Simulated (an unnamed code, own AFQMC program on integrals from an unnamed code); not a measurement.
# GaB2H (singlet): quantum Monte Carlo beside coupled cluster at scale of all distances = 2.002, cc-pVDZ

Aim: compute GaB2H (singlet) with auxiliary-field quantum Monte Carlo on the same integrals as coupled cluster, and set the energies side by side.

Computed with the unnamed code, Gaussian basis, and an in-house AFQMC program on its integrals; all values are calculated. Level: cc-pVDZ, frozen cores.

The runs, in order: PBE (unrestricted); r2SCAN (unrestricted); PBE0 (unrestricted); B3LYP (unrestricted); wB97M-V (unrestricted); B2PLYP (unrestricted); CCSD(T) on RHF; CCSDT(Q) on RHF; Phaseless AFQMC, CISD trial on RHF; UHF; CCSD(T) on UHF; CCSDT(Q) on UHF; Phaseless AFQMC, CISD trial on UHF.

15 further runs of the same task are left out: 4 that didn't finish, 11 set aside as unsound or not needed. Runs told in other sessions of the task aren't counted.

**1. What is computed**

The geometry derives from a PBE0/def2-TZVP stationary point (not a proven minimum). All distances are scaled together. No spin-orbit coupling is included. The filled d shell of Ga may be among the frozen orbitals whatever the setting's name suggests.

4 atoms, charge 0, spin multiplicity 1.

Atoms are counted from 1 here; the program's logs count them from 0.

No contacts short enough for the rule that draws bonds.

**2. PBE (unrestricted)**

Input file in.yaml:

```yaml
crystal:
  periodic: [false, false, false]
  atoms:
    - {symbol: B, position_ang: [0.000000, -1.519970, 2.920412]}
    - {symbol: B, position_ang: [0.000000, 1.519970, 2.920412]}
    - {symbol: Ga, position_ang: [0.000000, 0.000000, -0.848557]}
    - {symbol: H, position_ang: [0.000000, 0.000000, -3.949839]}
basis:
  gaussian: {orbitals: cc-pVDZ}
magnetization: {spin_polarized: true, initial_magnetization: 0}
hamiltonian: {xc: {name: PBE}}
output: {orbitals: {seedname: orbitals}}
```

Launch:

```sh
dft run in.yaml --threads 1 --pin off --events-out ev --progress --plain --max-ram 1382MiB
```

The log of the run:

```text
Functional definition: PBE
  name "PBE"
  cite "Perdew, Burke & Ernzerhof, Phys. Rev. Lett. 77, 3865 (1996) doi:10.1103/PhysRevLett.77.3865"
  parent pbe
  parameter kappa = 0.804
  parameter beta = 0.06672455060314922
  exchange = pbe_x(kappa = kappa, mu = beta*pi^2/3)
  correlation = pbe_c(beta = beta)
744 factors; their error is unknown
mean field evaluation 1: about -53718.8438 eV, gradient 1.4e1 eV
mean field evaluation 2: about -53702.7969 eV, gradient 2.7e1 eV
mean field evaluation 4: about -53701.9677 eV, gradient 2.2e1 eV
mean field evaluation 8: about -53722.2904 eV, gradient 9.9e-2 eV
mean field evaluation 16: about -53722.3321 eV, gradient 5.1e-1 eV
mean field evaluation 32: about -53722.6433 eV, gradient 1.0e-1 eV
mean field evaluation 64: about -53722.6213 eV, gradient 7.6e-1 eV
mean field evaluation 96: about -53722.6113 eV, gradient 8.8e-4 eV
mean field evaluation 128: about -53722.6460 eV, gradient 3.7e-2 eV
mean field evaluation 160: about -53722.5810 eV, gradient 2.0e-6 eV
mean field evaluation 192: about -53722.6113 eV, gradient 3.5e-4 eV
mean field evaluation 224: about -53722.5810 eV, gradient 1.4e-3 eV
mean field evaluation 256: about -53722.5721 eV, gradient 2.3e-1 eV
mean field evaluation 288: about -53721.1591 eV, gradient 5.2e0 eV
mean field evaluation 320: about -53721.7342 eV, gradient 2.6e0 eV
mean field evaluation 352: about -53722.5463 eV, gradient 1.2e0 eV
mean field -53722.64607563 eV, -1974.2708287620 hartree, gradient 3.0e-6 eV, S^2 1.273454; 22 other end points of the search recorded, 0 dependent functions left out
reference -53722.64611824 eV, -1974.2708303279 hartree; 21, 21 occupied and 39, 39 virtual orbitals, 744 factors
Total energy: -53722.64611824 eV, -1974.2708303279 hartree
```

It took 12 s on 1 thread of AMD EPYC 9R45 (Zen 5), shared host.

From the report: ⟨S²⟩ of the determinant 1.273 (pure singlet: 0.00). The determinant of PBE (⟨S²⟩ 1.27) is far from a pure spin state, so its energy mixes those of several spin states; that is harmless only where they are near-degenerate.

**3. r2SCAN (unrestricted)**

in.yaml: that of step 2 with these lines changed.

```diff
@@ -10,3 +10,2 @@
 magnetization: {spin_polarized: true, initial_magnetization: 0}
-hamiltonian: {xc: {name: PBE}}
-output: {orbitals: {seedname: orbitals}}
+hamiltonian: {xc: {name: r2SCAN}}
```

Same command.

The log of the run, cut to the lines that bear on the results:

```text
Functional definition: r2SCAN
  name "r2SCAN"
  cite "Furness, Kaplan, Ning, Perdew & Sun, J. Phys. Chem. Lett. 11, 8208 (2020) doi:10.1021/acs.jpclett.0c02405"
  cite "Furness, Kaplan, Ning, Perdew & Sun, J. Phys. Chem. Lett. 11, 9248 (2020) doi:10.1021/acs.jpclett.0c03077"
  parent r2scan
[...]
744 factors; their error is unknown
[...]
mean field -53731.15679844 eV, -1974.5835920565 hartree, gradient 5.2e-6 eV, S^2 1.557850; 31 other end points of the search recorded, 0 dependent functions left out
reference -53731.15681451 eV, -1974.5835926472 hartree; 21, 21 occupied and 39, 39 virtual orbitals, 744 factors
Total energy: -53731.15681451 eV, -1974.5835926472 hartree
```

It took 44 s on 1 thread of AMD EPYC 9R45 (Zen 5), shared host.

From the report: ⟨S²⟩ of the determinant 1.558 (pure singlet: 0.00). The determinant of r2SCAN (⟨S²⟩ 1.56) is far from a pure spin state, so its energy mixes those of several spin states; that is harmless only where they are near-degenerate.

**4. PBE0 (unrestricted)**

in.yaml: that of step 3 with these lines changed.

```diff
@@ -10,2 +10,3 @@
 magnetization: {spin_polarized: true, initial_magnetization: 0}
-hamiltonian: {xc: {name: r2SCAN}}
+hamiltonian: {xc: {name: PBE0}}
+output: {orbitals: {seedname: orbitals}}
```

Same command.

The log of the run, cut to the lines that bear on the results:

```text
Functional definition: PBE0
  name "PBE0"
  cite "Adamo & Barone, J. Chem. Phys. 110, 6158 (1999) doi:10.1063/1.478522"
  cite "Perdew, Burke & Ernzerhof, Phys. Rev. Lett. 77, 3865 (1996) doi:10.1103/PhysRevLett.77.3865"
  parent pbe
[...]
632 factors; integrals over basis functions are off by at most 7.7e-4 eV
[...]
mean field -53723.50255590 eV, -1974.3023038316 hartree, gradient 7.5e-6 eV, S^2 1.462855; 26 other end points of the search recorded, 0 dependent functions left out
reference -53723.50258959 eV, -1974.3023050694 hartree; 21, 21 occupied and 39, 39 virtual orbitals, 632 factors
Total energy: -53723.50258959 eV, -1974.3023050694 hartree
```

It took 25 s on 1 thread of AMD EPYC 9R45 (Zen 5), shared host.

From the report: ⟨S²⟩ of the determinant 1.463 (pure singlet: 0.00). The determinant of PBE0 (⟨S²⟩ 1.46) is far from a pure spin state, so its energy mixes those of several spin states; that is harmless only where they are near-degenerate.

**5. B3LYP (unrestricted)**

in.yaml: that of step 4 with these lines changed.

```diff
@@ -10,3 +10,2 @@
 magnetization: {spin_polarized: true, initial_magnetization: 0}
-hamiltonian: {xc: {name: PBE0}}
-output: {orbitals: {seedname: orbitals}}
+hamiltonian: {xc: {name: B3LYP}}
```

The command is unchanged.

The log of the run, cut to the lines that bear on the results:

```text
Functional definition: B3LYP
  name "B3LYP"
  cite "Stephens, Devlin, Chabalowski & Frisch, J. Phys. Chem. 98, 11623 (1994) doi:10.1021/j100096a001"
  cite "Becke, Phys. Rev. A 38, 3098 (1988) doi:10.1103/PhysRevA.38.3098"
  cite "Lee, Yang & Parr, Phys. Rev. B 37, 785 (1988) doi:10.1103/PhysRevB.37.785"
  cite "Vosko, Wilk & Nusair, Can. J. Phys. 58, 1200 (1980) doi:10.1139/p80-159"
[...]
632 factors; integrals over basis functions are off by at most 7.7e-4 eV
[...]
mean field -53734.50516218 eV, -1974.7066421544 hartree, gradient 7.7e-6 eV, S^2 1.332070; 29 other end points of the search recorded, 0 dependent functions left out
reference -53734.50544179 eV, -1974.7066524299 hartree; 21, 21 occupied and 39, 39 virtual orbitals, 632 factors
Total energy: -53734.50544179 eV, -1974.7066524299 hartree
```

It took 27 s on 1 thread of AMD EPYC 9R45 (Zen 5), shared host.

From the report: ⟨S²⟩ of the determinant 1.332 (pure singlet: 0.00). The determinant of B3LYP (⟨S²⟩ 1.33) is far from a pure spin state, so its energy mixes those of several spin states; that is harmless only where they are near-degenerate.

**6. wB97M-V (unrestricted)**

in.yaml: that of step 5 with these lines changed.

```diff
@@ -10,2 +10,3 @@
 magnetization: {spin_polarized: true, initial_magnetization: 0}
-hamiltonian: {xc: {name: B3LYP}}
+hamiltonian: {xc: {name: wB97M-V}}
+output: {orbitals: {seedname: orbitals}}
```

The command is unchanged.

The log of the run, cut to the lines that bear on the results:

```text
Functional definition: wB97M-V
  name "wB97M-V"
  cite "Mardirossian & Head-Gordon, J. Chem. Phys. 144, 214110 (2016) doi:10.1063/1.4952647"
  cite "Becke, J. Chem. Phys. 107, 8554 (1997) doi:10.1063/1.475007"
  cite "Vydrov & Van Voorhis, J. Chem. Phys. 133, 244103 (2010) doi:10.1063/1.3521275"
  # Of w^i u^j: cxij and so on, Table III.
[...]
  gx(w, u) = 1 - cx + cx01*u + cx10*w
  gss(w, u) = css00 + css04*u^4 + css10*w + css20*w^2 + css43*w^4*u^3
  gos(w, u) = cos00 + cos10*w + (cos20 + cos21*u)*w^2 + (cos60 + cos61*u)*w^6
[...]
      + integral(e_c_pw_mod_opposite_spin*gos(b97_w_opposite, b97_u_opposite)) + vv10(b, c)
632 factors; integrals over basis functions are off by at most 7.7e-4 eV
194 factors; integrals over basis functions are off by at most 3.1e-5 eV
[...]
mean field -53728.83127393 eV, -1974.4981306071 hartree, gradient 3.8e-6 eV, S^2 1.337932; 16 other end points of the search recorded, 0 dependent functions left out
reference -53728.83132229 eV, -1974.4981323841 hartree; 21, 21 occupied and 39, 39 virtual orbitals, 632 factors
Total energy: -53728.83132229 eV, -1974.4981323841 hartree
```

It took 50 s on 1 thread of AMD EPYC 9R45 (Zen 5), shared host; peak memory 0.3 GiB.

From the report: ⟨S²⟩ of the determinant 1.338 (pure singlet: 0.00). The determinant of wB97M-V (⟨S²⟩ 1.34) is far from a pure spin state, so its energy mixes those of several spin states; that is harmless only where they are near-degenerate.

**7. B2PLYP (unrestricted)**

in.yaml: that of step 6 with these lines changed.

```diff
@@ -10,3 +10,3 @@
 magnetization: {spin_polarized: true, initial_magnetization: 0}
-hamiltonian: {xc: {name: wB97M-V}}
-output: {orbitals: {seedname: orbitals}}
+hamiltonian: {xc: {name: B2PLYP}}
+correlation: {electrons: outside_noble_gas}
```

Launched as before.

The log of the run, cut to the lines that bear on the results:

```text
Functional definition: B2PLYP
  name "B2PLYP"
  cite "Grimme, J. Chem. Phys. 124, 034108 (2006) doi:10.1063/1.2148954"
  cite "Becke, Phys. Rev. A 38, 3098 (1988) doi:10.1103/PhysRevA.38.3098"
  cite "Lee, Yang & Parr, Phys. Rev. B 37, 785 (1988) doi:10.1103/PhysRevB.37.785"
[...]
632 factors; integrals over basis functions are off by at most 7.7e-4 eV
[...]
mean field -53718.41769642 eV, -1974.1154386920 hartree, gradient 2.7e-8 eV, S^2 1.614529; 18 other end points of the search recorded, 0 dependent functions left out
16 core orbitals not correlated: weight in the atoms' cores, before any rotation towards them, 1.000 or more for the frozen orbitals, at most 0.000 for the correlated occupied ones
reference -53718.41787719 eV, -1974.1154453352 hartree; 5, 5 occupied and 39, 39 virtual orbitals, 632 factors
second order -4.31564145 eV of doubles, -0.00000000 eV of singles
Total energy: -53719.58310038 eV, -1974.1582664976 hartree
```

It took 15 s on 1 thread of AMD EPYC 9R45 (Zen 5), shared host.

From the report: ⟨S²⟩ of the determinant 1.615 (pure singlet: 0.00). The determinant of B2PLYP (⟨S²⟩ 1.61) is far from a pure spin state, so its energy mixes those of several spin states; that is harmless only where they are near-degenerate.

**8. CCSD(T) on RHF**

in.yaml: that of step 7 with these lines changed.

```diff
@@ -9,4 +9,3 @@
   gaussian: {orbitals: cc-pVDZ}
-magnetization: {spin_polarized: true, initial_magnetization: 0}
-hamiltonian: {xc: {name: B2PLYP}}
-correlation: {electrons: outside_noble_gas}
+magnetization: {spin_polarized: false}
+correlation: {method: ccsd_t, electrons: outside_noble_gas, hamiltonian_folder: ham}
```

Same command.

The log of the run, cut to the lines that bear on the results:

```text
Functional definition: HF
  name "HF"
  cite "Fock, Z. Phys. 61, 126 (1930) doi:10.1007/BF01340294"
  parent pbe
[...]
632 factors; integrals over basis functions are off by at most 7.7e-4 eV
[...]
mean field -53679.34121807 eV, -1972.6794045997 hartree, gradient 1.1e-6 eV, S^2 0.000000; 17 other end points of the search recorded, 0 dependent functions left out; unrestricted orbitals would lower it
[...]
determinant -53679.34121807 eV, -1972.6794045997 hartree, with singles and doubles -53686.50721131 eV, -1972.9427499940 hartree
determinant -53677.85125839 eV, -1972.6246495914 hartree, with singles and doubles -53685.45006570 eV, -1972.9039006096 hartree
determinant -53677.82710095 eV, -1972.6237618220 hartree, with singles and doubles -53685.81185787 eV, -1972.9171962266 hartree
[...]
determinant -53677.85125839 eV, -1972.6246495914 hartree, with singles and doubles -53685.45006529 eV, -1972.9039005944 hartree
determinant -53679.34121807 eV, -1972.6794045997 hartree, with singles and doubles -53686.51104558 eV, -1972.9428909010 hartree
determinant -53677.85125839 eV, -1972.6246495914 hartree, with singles and doubles -53685.99204497 eV, -1972.9238179803 hartree
unrestricted determinant -53681.57036656 eV, -1972.7613242959 hartree, S^2 1.9129
16 core orbitals not correlated: weight in the atoms' cores, before any rotation towards them, 1.000 or more for the frozen orbitals, at most 0.000 for the correlated occupied ones
reference -53679.34121807 eV, -1972.6794045997 hartree; 5, 5 occupied and 39, 39 virtual orbitals, 632 factors
second order -4.68013711 eV of doubles, -0.00000000 eV of singles
cycle   1  -7.16982979 eV  change   -2.3e-6 eV  update   6.5e-6
perturbative correction -0.36383458 eV, -0.0133706741 hartree
Total energy: -53686.87488244 eV, -1972.9562616587 hartree
```

Run time: 17 s. Hardware: 1 thread of AMD EPYC 9R45 (Zen 5), shared host.

From the report: correlation -7.5337 eV; T1 0.060; largest double amplitude 0.19.

This run also writes the integrals to the folder ham.

**9. CCSDT(Q) on RHF**

in.yaml: that of step 8 with these lines changed.

```diff
@@ -10,2 +10,2 @@
 magnetization: {spin_polarized: false}
-correlation: {method: ccsd_t, electrons: outside_noble_gas, hamiltonian_folder: ham}
+correlation: {method: ccsdt_q, electrons: outside_noble_gas}
```

Launched as before.

The log of the run, cut to the lines that bear on the results:

```text
Functional definition: HF
  name "HF"
  cite "Fock, Z. Phys. 61, 126 (1930) doi:10.1007/BF01340294"
  parent pbe
[...]
1146 factors; integrals over basis functions are off by at most 1.2e-7 eV
[...]
mean field -53679.34121527 eV, -1972.6794044970 hartree, gradient 1.4e-6 eV, S^2 0.000000; 17 other end points of the search recorded, 0 dependent functions left out; unrestricted orbitals would lower it
[...]
determinant -53679.34121527 eV, -1972.6794044970 hartree, with singles and doubles -53686.50722852 eV, -1972.9427506266 hartree
determinant -53677.85123010 eV, -1972.6246485518 hartree, with singles and doubles -53685.45007965 eV, -1972.9039011221 hartree
determinant -53677.82708106 eV, -1972.6237610910 hartree, with singles and doubles -53685.81187212 eV, -1972.9171967500 hartree
[...]
determinant -53677.85123010 eV, -1972.6246485518 hartree, with singles and doubles -53685.45007915 eV, -1972.9039011037 hartree
determinant -53679.34121527 eV, -1972.6794044970 hartree, with singles and doubles -53686.51105895 eV, -1972.9428913922 hartree
determinant -53677.85123010 eV, -1972.6246485518 hartree, with singles and doubles -53685.99205736 eV, -1972.9238184358 hartree
[...]
unrestricted determinant -53681.57038787 eV, -1972.7613250791 hartree, S^2 1.9128
16 core orbitals not correlated: weight in the atoms' cores, before any rotation towards them, 1.000 or more for the frozen orbitals, at most 0.000 for the correlated occupied ones
reference -53679.34121527 eV, -1972.6794044970 hartree; 5, 5 occupied and 39, 39 virtual orbitals, 1146 factors
second order -4.68020756 eV of doubles, -0.00000000 eV of singles
cycle   1  -5.94062072 eV  change    -1.3e0 eV  update   1.8e-1
[...]
cycle  64  -7.59320817 eV  change   -3.1e-7 eV  update   9.9e-7
perturbative correction -0.02367325 eV, -0.0008699760 hartree
Total energy: -53686.95809670 eV, -1972.9593197265 hartree
```

Run time: 35 s. Hardware: 1 thread of AMD EPYC 9R45 (Zen 5), shared host; peak memory 0.29 GiB.

From the report: correlation -7.6169 eV; T1 0.066; largest double amplitude 0.21.

**10. Phaseless AFQMC, CISD trial on RHF**

It reads the integrals that the CCSD(T) run on this determinant wrote.

Launch:

```sh
afqmc ham --method phaseless --trial cisd --walkers 60 --populations 1 --least-time 40 --time-step 0.005 --steps-per-block 50 --equilibration-blocks 40 --max-blocks 300 --target-error 0.00076 --factor-cut 1e-05 --seed 9059 --release-times 0.24,0.51,0.99,1.62,2.4 --release-step 0.03 --release-every 4 --taylor-order 6
```

The log of the run:

```text
orbitals 44  electrons 5 5  factors 293 of 632
reference energy -1972.67940460 Eh
CCSD correlation -0.26348568 Eh in 26 cycles, weight of the determinant in the CISD state 0.6424
energy of the start -1972.942890 Eh
 block  time / (1/Eh)  mean weight  energy / Eh
     1     0.250  0.9990  -1972.935542
     2     0.500  1.0008  -1972.932648
     3     0.750  0.9996  -1972.932437
     4     1.000  1.0001  -1972.932384
     5     1.250  0.9993  -1972.935377
     6     1.500  0.9985  -1972.934987
     7     1.750  0.9998  -1972.938920
     8     2.000  0.9982  -1972.940540
     9     2.250  1.0004  -1972.941043
    10     2.500  1.0016  -1972.939460
    17     4.250  1.0006  -1972.939788
    25     6.250  0.9992  -1972.940710
    33     8.250  0.9984  -1972.959119
    41    10.250  0.9998  -1972.961590
    49    12.250  1.0022  -1972.941952
    57    14.250  0.9998  -1972.936502
    65    16.250  0.9987  -1972.936137
    73    18.250  1.0000  -1972.938293
    81    20.250  1.0003  -1972.968251
    89    22.250  0.9999  -1972.942447
    97    24.250  1.0012  -1972.960555
   105    26.250  1.0025  -1972.950407
   113    28.250  0.9985  -1972.965894
   121    30.250  1.0019  -1972.946548
   129    32.250  1.0037  -1972.936478
   137    34.250  0.9895  -1972.932486
   145    36.250  0.9976  -1972.946400
   153    38.250  0.9974  -1972.945554
   161    40.250  0.9982  -1972.940167
   169    42.250  0.9978  -1972.945377
   177    44.250  1.0013  -1972.944679
   185    46.250  1.0005  -1972.958415
   193    48.250  1.0007  -1972.936423
   201    50.250  0.9994  -1972.944193
   209    52.250  0.9979  -1972.973508
   217    54.250  0.9997  -1972.948936
   225    56.250  1.0005  -1972.936097
   233    58.250  1.0013  -1972.933121
   241    60.250  0.9993  -1972.936175
   249    62.250  1.0029  -1972.953085
   257    64.250  1.0011  -1972.947574
   265    66.250  0.9974  -1972.953889
   273    68.250  0.9998  -1972.937872
   281    70.250  0.9989  -1972.939896
   289    72.250  1.0008  -1972.931747
   297    74.250  0.9989  -1972.942190
   305    76.250  1.0002  -1972.959219
   313    78.250  1.0017  -1972.947199
   321    80.250  0.9992  -1972.945124
   329    82.250  1.0026  -1972.958709
   337    84.250  0.9999  -1972.953881
blocks merged  error / Eh  count
     1  0.000646  300
     2  0.000840  150
     4  0.001052  75
     8  0.001274  37
    16  0.001505  18
    32  0.001606  9
released: time / (1/Eh)  energy / Eh  error  mean overlap
  0.24  -1972.946582  0.001505  1.0096
  0.51  -1972.947752  0.001357  1.0002
  0.99  -1972.949321  0.001706  1.0041
  1.62  -1972.951749  0.002281  0.9854
  2.40  -1972.952032  0.002663  1.0279
energy -1972.946727 +/- 0.001505 Eh
```

Energy -53686.6154 ± 0.0409 eV. Caveats: constraint bias not in the error; error above the target.

**11. UHF**

in.yaml: that of step 9 with these lines changed.

```diff
@@ -9,3 +9,4 @@
   gaussian: {orbitals: cc-pVDZ}
-magnetization: {spin_polarized: false}
-correlation: {method: ccsdt_q, electrons: outside_noble_gas}
+magnetization: {spin_polarized: true, initial_magnetization: 0}
+hamiltonian: {xc: hf}
+output: {orbitals: {seedname: orbitals}}
```

Launch:

```sh
dft run in.yaml --threads 1 --pin off --events-out ev --progress --plain --max-ram 1382MiB
```

The log of the run, cut to the lines that bear on the results:

```text
Functional definition: HF
  name "HF"
  cite "Fock, Z. Phys. 61, 126 (1930) doi:10.1007/BF01340294"
  parent pbe
[...]
632 factors; integrals over basis functions are off by at most 7.7e-4 eV
[...]
mean field -53681.57036656 eV, -1972.7613242960 hartree, gradient 2.7e-6 eV, S^2 1.912843; 20 other end points of the search recorded, 0 dependent functions left out
reference -53681.57036656 eV, -1972.7613242960 hartree; 21, 21 occupied and 39, 39 virtual orbitals, 632 factors
Total energy: -53681.57036656 eV, -1972.7613242960 hartree
```

Run time: 9.5 s. Hardware: 1 thread of AMD EPYC 9R45 (Zen 5), shared host.

From the report: ⟨S²⟩ of the determinant 1.913 (pure singlet: 0.00). The determinant of HF (⟨S²⟩ 1.91) is far from a pure spin state, so its energy mixes those of several spin states; that is harmless only where they are near-degenerate.

(Continued in part 2 of 2.)
